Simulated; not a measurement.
# In2Se3: P on a Se site, part 3 of 4

Aim: put P on a Se site into a supercell of In2Se3 (P-1 host), relax it, and see where its spin, its levels and any extra charge sit.

DFT PBE, scalar-relativistic, plane waves, PAW.

### 4 The neutral defect

The input, input.yaml:

```yaml
crystal:
  lattice:
    - [-3.97862, 6.888062, -1.0e-06]
    - [2.002539, 3.472365, 9.864078]
    - [11.923015, 6.888063, 0.0]
  atoms:
    - { symbol: In, position: [0.8130241693, 0.8159447589, 0.462957395] }
    - { symbol: In, position: [0.5301894238, 0.7950732922, 0.2166059165] }
    - { symbol: In, position: [0.3357318513, 0.781886457, 0.4727838856] }
    - { symbol: In, position: [0.0470208058, 0.8262494502, 0.2121894279], spin: 0.2 }
    - { symbol: In, position: [0.8234045446, 0.82656379, 0.9565727079], spin: 0.2 }
    - { symbol: In, position: [0.5291725219, 0.7980613778, 0.7153414308] }
    - { symbol: In, position: [0.3376129474, 0.775018827, 0.9750144886], spin: 0.2 }
    - { symbol: In, position: [0.0381830549, 0.8229044532, 0.7101219615] }
    - { symbol: In, position: [0.9156988185, 0.2197566942, 0.2753869268] }
    - { symbol: In, position: [0.7168523153, 0.1919333328, 0.0316651765], spin: 0.2 }
    - { symbol: In, position: [0.4436595177, 0.1828230657, 0.2873144989] }
    - { symbol: In, position: [0.2086905647, 0.1712256867, 0.0408432943], spin: 0.2 }
    - { symbol: In, position: [0.907196399, 0.2295910742, 0.7688678392], spin: 0.2 }
    - { symbol: In, position: [0.7193978377, 0.211103139, 0.5290829678] }
    - { symbol: In, position: [0.4361273672, 0.1829571482, 0.7858914866] }
    - { symbol: In, position: [0.2116438819, 0.1781891266, 0.5377800921] }
    - { symbol: P, position: [-0.0468259355, -0.005002248, 0.0256279742], spin: 0.27 }
    - { symbol: Se, position: [0.457258403, -0.012653327, -0.008699645] }
    - { symbol: Se, position: [-0.0296223223, 0.0086804681, 0.5135325416] }
    - { symbol: Se, position: [0.7742180808, 0.0104677014, 0.270340653] }
    - { symbol: Se, position: [0.4679211415, -0.0106560231, 0.4919919056] }
    - { symbol: Se, position: [0.2822134396, -0.0079759635, 0.2426155597] }
    - { symbol: Se, position: [0.779635522, 0.0179883978, 0.7583041247] }
    - { symbol: Se, position: [0.2798883156, -0.0047423246, 0.7389917] }
    - { symbol: Se, position: [0.9300477402, 0.3364259458, 0.075949458] }
    - { symbol: Se, position: [0.4296600384, 0.3136968094, 0.0820549021] }
    - { symbol: Se, position: [0.9345430173, 0.3503954118, 0.5723883741] }
    - { symbol: Se, position: [0.6324373187, 0.3448806332, 0.3306729308] }
    - { symbol: Se, position: [0.4268111719, 0.321601255, 0.5823617895] }
    - { symbol: Se, position: [0.1534211137, 0.322046735, 0.3353411831] }
    - { symbol: Se, position: [0.6259475799, 0.3408983133, 0.8337030579] }
    - { symbol: Se, position: [0.147585875, 0.3186623322, 0.8387236032] }
    - { symbol: Se, position: [0.8261690393, 0.6879191092, 0.1629468071], spin: 0.17 }
    - { symbol: Se, position: [0.3198720404, 0.6532489331, 0.173542486] }
    - { symbol: Se, position: [0.8215178487, 0.6809746192, 0.6659998898] }
    - { symbol: Se, position: [0.6185342694, 0.6599368656, 0.4159311107] }
    - { symbol: Se, position: [0.315909325, 0.6585066211, 0.6715170919] }
    - { symbol: Se, position: [0.09934081, 0.6778647058, 0.4112462262] }
    - { symbol: Se, position: [0.6269067643, 0.6676900839, 0.9144057235] }
    - { symbol: Se, position: [0.1016466737, 0.6747651276, 0.91049101] }
magnetization:
  spin_polarized: true
basis:
  ecutwfc: 420
  fft_grid_basis: typed
kpoints:
  mp_grid: { grid: [2, 1, 1] }
hamiltonian:
  xc: pbe
  pseudopotentials: { kind: paw }
scf:
  occupations: { method: gaussian, width: 0.05 }
output:
  forces: true
  stress: false
  eigenvalues: true
  bader: true
  write_density: true
  volumetric_format: npy
  populations: true
```

Command:

```
$ dft run input.yaml --threads 8 --pin off --max-ram 16384MiB --backend cpu --events-out ev --progress --plain --runs-dir out
```

What it wrote:

```text
Warning: RAYON_NUM_THREADS=8 ignored (pool sized by the plan → 8); use --threads N
Engine: dft, aarch64-unknown-linux-gnu
Pseudopotentials: kind: paw
Pseudopotential: In, paw, valence charge 13, recommended cutoff 420 eV (normal), In.paw
Pseudopotential: P, paw, valence charge 5, recommended cutoff 420 eV (normal), P.paw
Pseudopotential: Se, paw, valence charge 16, recommended cutoff 420 eV (normal), Se.paw
Functional definition: PBE
  parameter kappa = 0.804
  parameter beta = 0.06672455060314922
  exchange = pbe_x(kappa = kappa, mu = beta*pi^2/3)
  correlation = pbe_c(beta = beta)
Crystal: 40 atoms, lattice volume = 1080.427 Å³
Basis set: ecut = 420 eV, 21121 PW (Γ), exchange–correlation on 108×144×192 points (8 copies of the dense FFT grid, shifted against one another)
Bands: 350, of which v1, the nominal top of the filled ones, is band 291 counted from 1 (290 counted from 0)
Symmetry: 1 space group operations
Space group: P1 (ITA 1), of the structure as read, at distance tolerance 1.0e-4 Å
Magnetic group: BNS 1.1 (UNI 1), of the structure as read, at distance tolerance 1.0e-4 Å
k-points: 2
Non-local potential: In, projectors of the file, l = 0: 2, l = 1: 2, l = 2: 2, l = 3: 2
Non-local potential: P, projectors of the file, l = 0: 2, l = 1: 2, l = 2: 2
Non-local potential: Se, projectors of the file, l = 0: 2, l = 1: 2, l = 2: 3, l = 3: 1
PAW form: soft (Blöchl's): semilocal exchange-correlation on the pseudo side does not see the compensation charge
PAW one-centre angular grid: In, 590 points (default); XC on 64 Gauss nodes
PAW one-centre angular grid: P, 110 points (default); XC on 64 Gauss nodes
PAW one-centre angular grid: Se, 590 points (default); XC on 64 Gauss nodes
Initial density: superposition of atomic densities (chi_scale 0.1, normalization cell, long waves kept (reshape's long-wave potential 0.33 eV rms))
Starting moments: Σ|m| = 1.64 μB on 8 of 40 sites
Initial wavefunctions: pseudopotential atomic-orbital guess
Functional: x = pbe(κ = 0.804, μ = 0.2195149727645171), c = pbe(β = 0.06672455060314922)
SCF iter   1: F=—  HF=-216131.237763 eV  |F-HF|=—  |Δ(HF+E_count)|=         —  Δρ=1.71e-2 (↑1.59e-2 ↓1.71e-2)  dr2=2.15e1  dr2_m=1.89e-1  M=0.171 μB ∫|m|=0.240 μB  β_m=0.30  ethr=3.10e-3  ⟨swp⟩=6.0  Hψ=5475  notcnv=0  defer=23
preconditioner: auto → Kerker (q_TF=auto, 2.460 Å⁻¹)  [metal: Δε(μ)=0.012 eV  Ē_g=13.683 eV  σ=0.050 eV  W_gap=0.14  n_scr=276 (ndim 8)  ℏωp=21.2 eV  f_vac=0.066  D(μ)=28.06/eV (n_scr^D=184)]
spin=Collinear: Kerker preconditioning applied to the charge; magnetization (m = ρ↑ − ρ↓) channel mixes plain (no charge-response kernel on spin).
SCF iter   2: F=—  HF=-216129.815306 eV  |F-HF|=—  |Δ(HF+E_count)|=    1.42e0  Δρ=1.29e-2 (↑1.22e-2 ↓1.29e-2)  dr2=1.31e1  dr2_m=9.35e-2  M=0.461 μB ∫|m|=0.489 μB  β_m=0.30  ethr=3.10e-3  ⟨swp⟩=1.2  Hψ=1614  notcnv=0  defer=169
SCF iter   3: F=—  HF=-216127.788631 eV  |F-HF|=—  |Δ(HF+E_count)|=    2.03e0  Δρ=4.18e-3 (↑3.77e-3 ↓4.18e-3)  dr2=1.76e0  dr2_m=4.80e-2  M=0.494 μB ∫|m|=0.528 μB  β_m=0.30  ethr=2.25e-3  ⟨swp⟩=2.5  Hψ=1498  notcnv=0  defer=201
SCF iter   4: F=—  HF=-216127.605877 eV  |F-HF|=—  |Δ(HF+E_count)|=   1.83e-1  Δρ=2.92e-3 (↑2.61e-3 ↓2.92e-3)  dr2=1.07e0  dr2_m=2.94e-2  M=0.692 μB ∫|m|=0.726 μB  β_m=0.30  ethr=3.03e-4  ⟨swp⟩=2.2  Hψ=1606  notcnv=0  defer=216
SCF iter   5: F=—  HF=-216127.522778 eV  |F-HF|=—  |Δ(HF+E_count)|=   8.31e-2  Δρ=2.57e-3 (↑2.57e-3 ↓2.46e-3)  dr2=4.52e-1  dr2_m=2.21e-2  M=0.879 μB ∫|m|=0.920 μB  β_m=0.30  ethr=1.84e-4  ⟨swp⟩=2.0  Hψ=1496  notcnv=0  defer=216
SCF iter   6: F=—  HF=-216127.482858 eV  |F-HF|=—  |Δ(HF+E_count)|=   3.99e-2  Δρ=1.68e-3 (↑1.68e-3 ↓1.43e-3)  dr2=1.34e-1  dr2_m=1.50e-2  M=0.961 μB ∫|m|=1.012 μB  β_m=0.30  ethr=7.78e-5  ⟨swp⟩=2.0  Hψ=2368  notcnv=0  defer=216
SCF iter   7: F=—  HF=-216127.486836 eV  |F-HF|=—  |Δ(HF+E_count)|=   3.98e-3  Δρ=1.28e-3 (↑1.28e-3 ↓1.26e-3)  dr2=2.89e-2  dr2_m=1.01e-2  M=0.986 μB ∫|m|=1.050 μB  β_m=0.30  ethr=2.31e-5  ⟨swp⟩=2.0  Hψ=1484  notcnv=0  defer=216
SCF iter   8: F=—  HF=-216127.508917 eV  |F-HF|=—  |Δ(HF+E_count)|=   2.21e-2  Δρ=9.51e-4 (↑7.70e-4 ↓9.51e-4)  dr2=1.04e-2  dr2_m=6.55e-3  M=0.997 μB ∫|m|=1.074 μB  β_m=0.30  ethr=4.97e-6  ⟨swp⟩=2.0  Hψ=2323  notcnv=0  defer=216
Mixer restart at iter 8: flushing history
spin-set hold released at iteration 8 (site moments contracting): the magnetisation degrees of freedom join the quasi-Newton model from the next iteration; the mixer history was flushed
SCF iter   9: F=—  HF=-216127.512669 eV  |F-HF|=—  |Δ(HF+E_count)|=   3.75e-3  Δρ=7.44e-4 (↑5.97e-4 ↓7.44e-4)  dr2=6.96e-3  dr2_m=3.98e-3  M=0.999 μB ∫|m|=1.090 μB  β_m=0.56  ethr=1.79e-6  ⟨swp⟩=2.0  Hψ=2271  notcnv=0  defer=216
preconditioner: auto → Resta (q_TF=auto, 2.460 Å⁻¹)  ε∞=3.4  [insulator: Δε(μ)=0.188 eV  Ē_g=13.650 eV  σ=0.050 eV  W_gap=0.99  n_scr=276 (ndim 8)  ℏωp=21.2 eV  f_vac=0.097  D(μ)=0.36/eV (n_scr^D=0)  ε∞_Penn≈3.4]
spin=Collinear: Resta preconditioning applied to the charge; magnetization (m = ρ↑ − ρ↓) channel mixes plain (no charge-response kernel on spin).
SCF iter  10: F=—  HF=-216127.521660 eV  |F-HF|=—  |Δ(HF+E_count)|=   8.99e-3  Δρ=2.44e-4 (↑2.14e-4 ↓2.44e-4)  dr2=1.23e-3  dr2_m=3.99e-4  M=1.000 μB ∫|m|=1.123 μB  β_m=0.66  ethr=1.20e-6  ⟨swp⟩=3.0  Hψ=2406  notcnv=0  defer=216
SCF iter  11: F=—  HF=-216127.523479 eV  |F-HF|=—  |Δ(HF+E_count)|=   1.82e-3  Δρ=1.06e-4 (↑6.01e-5 ↓1.06e-4)  dr2=7.13e-4  dr2_m=3.40e-5  M=1.000 μB ∫|m|=1.137 μB  β_m=0.66  ethr=2.12e-7  ⟨swp⟩=3.0  Hψ=2275  notcnv=0  defer=216
SCF iter  12: F=—  HF=-216127.523674 eV  |F-HF|=—  |Δ(HF+E_count)|=   1.95e-4  Δρ=3.57e-5 (↑3.27e-5 ↓3.57e-5)  dr2=5.08e-5  dr2_m=5.93e-6  M=1.000 μB ∫|m|=1.141 μB  β_m=0.82  ethr=1.23e-7  ⟨swp⟩=2.0  Hψ=1480  notcnv=0  defer=216
SCF iter  13: F=—  HF=-216127.524229 eV  |F-HF|=—  |Δ(HF+E_count)|=   5.56e-4  Δρ=1.43e-5 (↑1.01e-5 ↓1.43e-5)  dr2=1.56e-5  dr2_m=5.49e-7  M=1.000 μB ∫|m|=1.141 μB  β_m=0.78  ethr=8.75e-9  ⟨swp⟩=2.8  Hψ=2258  notcnv=0  defer=216
SCF iter  14: F=—  HF=-216127.524233 eV  |F-HF|=—  |Δ(HF+E_count)|=   3.55e-6  Δρ=5.31e-6 (↑4.35e-6 ↓5.31e-6)  dr2=2.03e-6  dr2_m=7.90e-8  M=1.000 μB ∫|m|=1.140 μB  β_m=0.82  ethr=2.68e-9  ⟨swp⟩=2.0  Hψ=2341  notcnv=0  defer=216
SCF iter  15: F=—  HF=-216127.524234 eV  |F-HF|=—  |Δ(HF+E_count)|=   1.34e-6  Δρ=2.01e-6 (↑1.91e-6 ↓2.01e-6)  dr2=4.39e-7  dr2_m=8.42e-9  M=1.000 μB ∫|m|=1.140 μB  β_m=0.79  ethr=3.49e-10  ⟨swp⟩=3.0  Hψ=2421  notcnv=0  defer=216
SCF iter  16: F=—  HF=-216127.524235 eV  |F-HF|=—  |Δ(HF+E_count)|=   2.47e-7  Δρ=7.88e-7 (↑6.49e-7 ↓7.88e-7)  dr2=3.78e-8  dr2_m=1.59e-9  M=1.000 μB ∫|m|=1.140 μB  β_m=0.79  ethr=1.72e-11  ⟨swp⟩=12.2  Hψ=7878  notcnv=0
SCF iter  17: F=-216127.524235 eV  HF=-216127.524235 eV  |F-HF|=4.95e-9  |Δ(HF+E_count)|=   4.49e-8  Δρ=2.85e-7 (↑2.77e-7 ↓2.85e-7)  dr2=5.61e-9  dr2_m=1.42e-10  M=1.000 μB ∫|m|=1.140 μB  ethr=6.50e-12  ⟨swp⟩=3.0  Hψ=3740  notcnv=0
SCF 1 converged in 17 iterations: F = -216127.524235 eV  dr2 = 5.61e-9
SCF converged after 17 iterations
Magnetization: 1.0000 μB (291.0000 up, 290.0000 down)
Absolute magnetization: 1.1231 μB (∫|ρ↑−ρ↓|, with the PAW one-centre terms)
Spin contamination: 0.0046 ħ² per cell (⟨S²⟩ above its minimum at these occupations)
Per-site moments (μB) at R_I (Å): [(0.0003881332408481616, 1.109181302213134), (-0.0006374481245963191, 1.085771175123061), (4.933895516281403e-5, 1.0817502046169267), (0.0034988421338368377, 1.0812301579881716), (0.0013048912921488666, 1.0909967701682541), (2.472569572366001e-5, 1.0822653562862004), (-0.00014395233106169543, 1.0776602295293907), (-9.983383894755031e-5, 1.1070772270554343), (-0.00040781716637556506, 1.0761177740807575), (-0.0008783762520091012, 1.0570331483462891), (0.00027515838782017735, 1.1096513030649422), (0.0009354057286997524, 1.112863900434672), (-8.8044012117059e-5, 1.072438424835511), (-0.00015771595599380084, 1.0812143776300467), (-0.0005246728894810162, 1.108367373280989), (0.00010675716785207037, 1.1094337189944183), (0.268581278297878, 1.0570331483462891), (0.025763987153241474, 1.1074697218415888), (0.004755085982032859, 1.1188515460513828), (0.014688901280749763, 1.1131895106279097), (0.01023748580313746, 1.1153217596687302), (0.0062695691797655575, 1.1181860748096153), (0.004523417409737677, 1.1069791264475806), (0.005654294020436242, 1.116350366257087), (0.04043347442057258, 1.0856578129543968), (0.01485808162374472, 1.0797587412268415), (0.005213074917809786, 1.0802240126392688), (0.002390155141270121, 1.0883843345265598), (0.0014424734301451071, 1.0812143776300467), (0.0007097293098695225, 1.0761177740807575), (0.005561073043760524, 1.0833541165143385), (0.03271015033098727, 1.072438424835511), (0.17241597353597893, 1.085771175123061), (0.007743034631561716, 1.086048594881743), (0.0013657938264062868, 1.0822653562862004), (0.0010205612110848869, 1.0852458022647633), (0.004328928832245039, 1.0892770411157426), (0.005455173177226457, 1.0817502046169267), (0.003438960439209853, 1.0858203736124692), (0.0015188788455593502, 1.0776602295293907)]
Free energy (F): -216127.524235 eV
Harris-Foulkes:  -216127.524235 eV  (|F-HF|=4.95e-9)
Internal energy: -216127.524153 eV  (E = F + TS)
E sigma→0 (E₀):  -216127.524194 eV
Entropy (-TS):   -0.000081 eV (-0.002 meV/atom)
Fermi energy:    7.233308 eV
--- Per-component energies (eV) ---
  E_band       = -9745.288115
  E_kinetic    = 6687.756187
  E_local      = -81300.120775  (includes V_loc(G=0)·N_el)
  E_nonlocal   = -7777.901948
  E_hartree    = 38202.900858
  E_xc         = -5892.849832
  E_vxc        = -3895.784112  (∫ρ·V_xc dr)
  E_paw        = -111034.472959  (= ΣΔE_a)
  E_vpaw       = 134.978284  (= ΣTr[D̂ρ^β])
  E_aug_tail   = -0.013296  (compensation charges beyond the density's cutoff)
  E_ewald      = -55012.822389
  E_smearing   = -0.000081  (= −TS)
  E_closure    = -0.000000  (closes the sum)
  Σ components = -216127.524235   (vs F -216127.524235, Δ=0.00e0)
--- Forces (eV/Å), atoms counted from 1 ---
  atom   1  In     0.01553528     0.01797662     0.00120721
  atom   2  In    -0.02241954     0.00800766    -0.02410830
  atom   3  In     0.00389055     0.00664527     0.01649838
  atom   4  In     0.02852348     0.02136598    -0.03030286
  atom   5  In     0.01120711     0.01635925    -0.00360209
  atom   6  In     0.01746191    -0.02983927     0.03293057
  atom   7  In     0.00278166    -0.00590787     0.00011773
  atom   8  In    -0.00899118    -0.00932201     0.01296005
  atom   9  In     0.01557283    -0.02824226    -0.00848771
  atom  10  In     0.00572776     0.00743903     0.04344111
  atom  11  In    -0.00641865     0.01559370     0.00819505
  atom  12  In    -0.00921223    -0.02327232     0.02846455
  atom  13  In     0.01096921    -0.00220487     0.01207043
  atom  14  In    -0.00023136     0.01406307    -0.00221714
  atom  15  In     0.01031138    -0.00662174     0.00138369
  atom  16  In     0.01991300    -0.00736822     0.00516997
  atom  17  P     -0.04380947    -0.04608348     0.00208214
  atom  18  Se    -0.01212047    -0.00459118    -0.01830987
  atom  19  Se     0.00534301     0.00921465     0.00150012
  atom  20  Se    -0.03307255     0.01318219    -0.01012298
  atom  21  Se    -0.03739496    -0.02834962     0.01228115
  atom  22  Se     0.01377136     0.02218143    -0.00774843
  atom  23  Se     0.00377827     0.02574007    -0.01864480
  atom  24  Se    -0.00758860     0.03360462     0.00000605
  atom  25  Se    -0.01006032     0.00100218    -0.01623246
  atom  26  Se     0.03127636    -0.00312646    -0.00617070
  atom  27  Se    -0.01344348    -0.01054970    -0.02226058
  atom  28  Se     0.00144630     0.00001830     0.02045751
  atom  29  Se     0.00808473    -0.00829402     0.01207807
  atom  30  Se    -0.01588558     0.00542349    -0.00846085
  atom  31  Se    -0.00356574     0.01705774    -0.00699618
  atom  32  Se     0.00931480    -0.00161351    -0.01150808
  atom  33  Se    -0.00858748    -0.02995550     0.01305462
  atom  34  Se     0.00725040     0.01329976    -0.00443205
  atom  35  Se    -0.03833988    -0.00585097    -0.00758804
  atom  36  Se     0.00572586    -0.01345708    -0.00050621
  atom  37  Se     0.01128274    -0.00305853    -0.01454233
  atom  38  Se     0.00276682     0.00425776    -0.00539789
  atom  39  Se     0.02587707     0.00003450     0.00111381
  atom  40  Se     0.00333183     0.01524012     0.00262664
  max |Σ_I F_I| component: 2.21e-6 eV/Å
--- Band table (eV) ---
[... 4 lines left out ...]
--- Löwdin populations: 40 sites ---
  site symbol       q [e]    m [muB]
     0     In     12.6172     0.0008
     1     In     12.6020    -0.0032
     2     In     12.6041    -0.0005
     3     In     12.6445    -0.0100
     4     In     12.6496    -0.0102
     5     In     12.6004    -0.0004
     6     In     12.5998    -0.0015
     7     In     12.6113    -0.0008
     8     In     12.6057    -0.0024
     9     In     12.6451    -0.0105
    10     In     12.6167    -0.0002
    11     In     12.6251    -0.0031
    12     In     12.6034    -0.0027
    13     In     12.6025    -0.0009
    14     In     12.6173    -0.0021
    15     In     12.6130    -0.0004
    16      P      5.2057     0.4633
    17     Se     16.2397     0.0386
    18     Se     16.2461     0.0069
    19     Se     16.2441     0.0213
    20     Se     16.2554     0.0147
    21     Se     16.2421     0.0098
    22     Se     16.2546     0.0071
    23     Se     16.2463     0.0081
    24     Se     16.1941     0.0617
    25     Se     16.1936     0.0262
    26     Se     16.2009     0.0082
    27     Se     16.1998     0.0027
    28     Se     16.2011     0.0021
    29     Se     16.1988     0.0005
    30     Se     16.1961     0.0090
    31     Se     16.1910     0.0525
    32     Se     16.1496     0.2732
    33     Se     16.2110     0.0122
    34     Se     16.1944     0.0023
    35     Se     16.2046     0.0006
    36     Se     16.2050     0.0058
    37     Se     16.1847     0.0089
    38     Se     16.1934     0.0054
    39     Se     16.1940     0.0022
  spilling = 0.001887 (of n_electrons = 581.000000)
--- Bader charges: 40 sites ---
  site symbol  charge [e]  shift [e]    m [muB]
     0     In      1.0867     0.0016     0.0008
     1     In      1.0553     0.0020    -0.0002
     2     In      1.0454     0.0022     0.0000
     3     In      1.0478     0.0016     0.0050
     4     In      1.0421     0.0017     0.0018
     5     In      1.0577     0.0021     0.0001
     6     In      1.0384     0.0023    -0.0005
     7     In      1.0928     0.0015    -0.0001
     8     In      1.0385     0.0023    -0.0007
     9     In      0.9886     0.0023    -0.0015
    10     In      1.0919     0.0014     0.0007
    11     In      1.0727     0.0016     0.0057
    12     In      1.0234     0.0024     0.0020
    13     In      1.0494     0.0022    -0.0005
    14     In      1.0866     0.0015    -0.0007
    15     In      1.0989     0.0014     0.0002
    16      P     -0.6989     0.0016     0.4358
    17     Se     -0.8100     0.0007     0.0360
    18     Se     -0.8078     0.0006     0.0064
    19     Se     -0.8114     0.0007     0.0206
    20     Se     -0.8257     0.0005     0.0138
    21     Se     -0.8154     0.0006     0.0083
    22     Se     -0.8285     0.0006     0.0064
    23     Se     -0.8049     0.0007     0.0078
    24     Se     -0.6565     0.0015     0.0593
    25     Se     -0.6580     0.0015     0.0229
    26     Se     -0.6666     0.0015     0.0076
    27     Se     -0.6674     0.0016     0.0048
    28     Se     -0.6633     0.0015     0.0020
    29     Se     -0.6532     0.0015     0.0014
    30     Se     -0.6631     0.0016     0.0082
    31     Se     -0.6519     0.0015     0.0502
    32     Se     -0.6033     0.0013     0.2604
    33     Se     -0.6756     0.0015     0.0114
    34     Se     -0.6581     0.0015     0.0021
    35     Se     -0.6714     0.0016     0.0016
    36     Se     -0.6708     0.0016     0.0063
    37     Se     -0.6433     0.0016     0.0080
    38     Se     -0.6581     0.0015     0.0048
    39     Se     -0.6529     0.0016     0.0021
  estimated error of the sums over rays = 5.6e-4 e
```

It took 75 s on 8 threads of Arm Neoverse V2, shared host; peak memory 5.6 GiB.

Spin density, up less down.

Spin density, up less down in a lattice plane of the grid's cell (edges 7.95 and 13.77 Å, at 0.995 of the third edge), which holds P and Se.

Values in 10⁻³ e/Å³, 12 rows by 6 columns:
```
 6.06  0.74  0.98  3.40  0.26 -0.79
 0.04  0.04  0.59 -0.02  0.29 -0.06
 0.11  0.64  0.85 -0.02  1  0.33
 0.02  0.84  0.19 -0.03 -0.10 -0.06
 1.56  0.10  0.49  0.27 -0.04  0.13
-0.38 -0.03  1.08 -1.14  0.12  0.01
 0.38  0.01  0.05  2.39 -0.09  0.04
 0.08  0.37 -0.15 -0.11  3.19  1.42
 0.21  2.35  1.03  0.06  1.13  6.46
-0.34  0.08  0.74  0.06  0.02 -0.13
 1.28  0.86  0.73  0.05  0.27 28.27
64.95  4.95  8.37  2.50  1.08 20.32
```
Columns run along the first of these edges and rows up along the second, over one cell in 6 and 12 even steps from the bottom left corner. Atoms in the plane (fractional): P at (0.95, 0.03), Se at (0.46, 0.99), Se at (0.97, 0.51), Se at (0.47, 0.49), Se at (0.28, 0.24), Se at (0.28, 0.74).

What does the spin density show?

- The supercell carries 1.0 μB.

Density of the defect cell less that of the perfect one in a lattice plane of the grid's cell (edges 7.95 and 13.77 Å, at 0.995 of the third edge), which holds P and Se.

Ten even steps from '0' (-39.50 e/Å³) to '9' (17.15 e/Å³):
```
66666777666666
66666666666666
66666666666666
66666666666776
66648766663677
66667766666666
66666666666666
66666666666667
76666666666677
26666793666677
66666777666666
66666666666666
66666666667776
66666666667877
66649776663576
66667766666666
66666666666666
76666666666667
66666666666676
06666791666676
```
Columns run along the first of these edges and rows up along the second, over one cell in 14 and 20 even steps from the bottom left corner. Atoms in the plane (fractional): P at (0.95, 0.03), Se at (0.46, 0.99), Se at (0.97, 0.51), Se at (0.47, 0.49), Se at (0.28, 0.24), Se at (0.28, 0.74).

(Continued in part 4 of 4.)
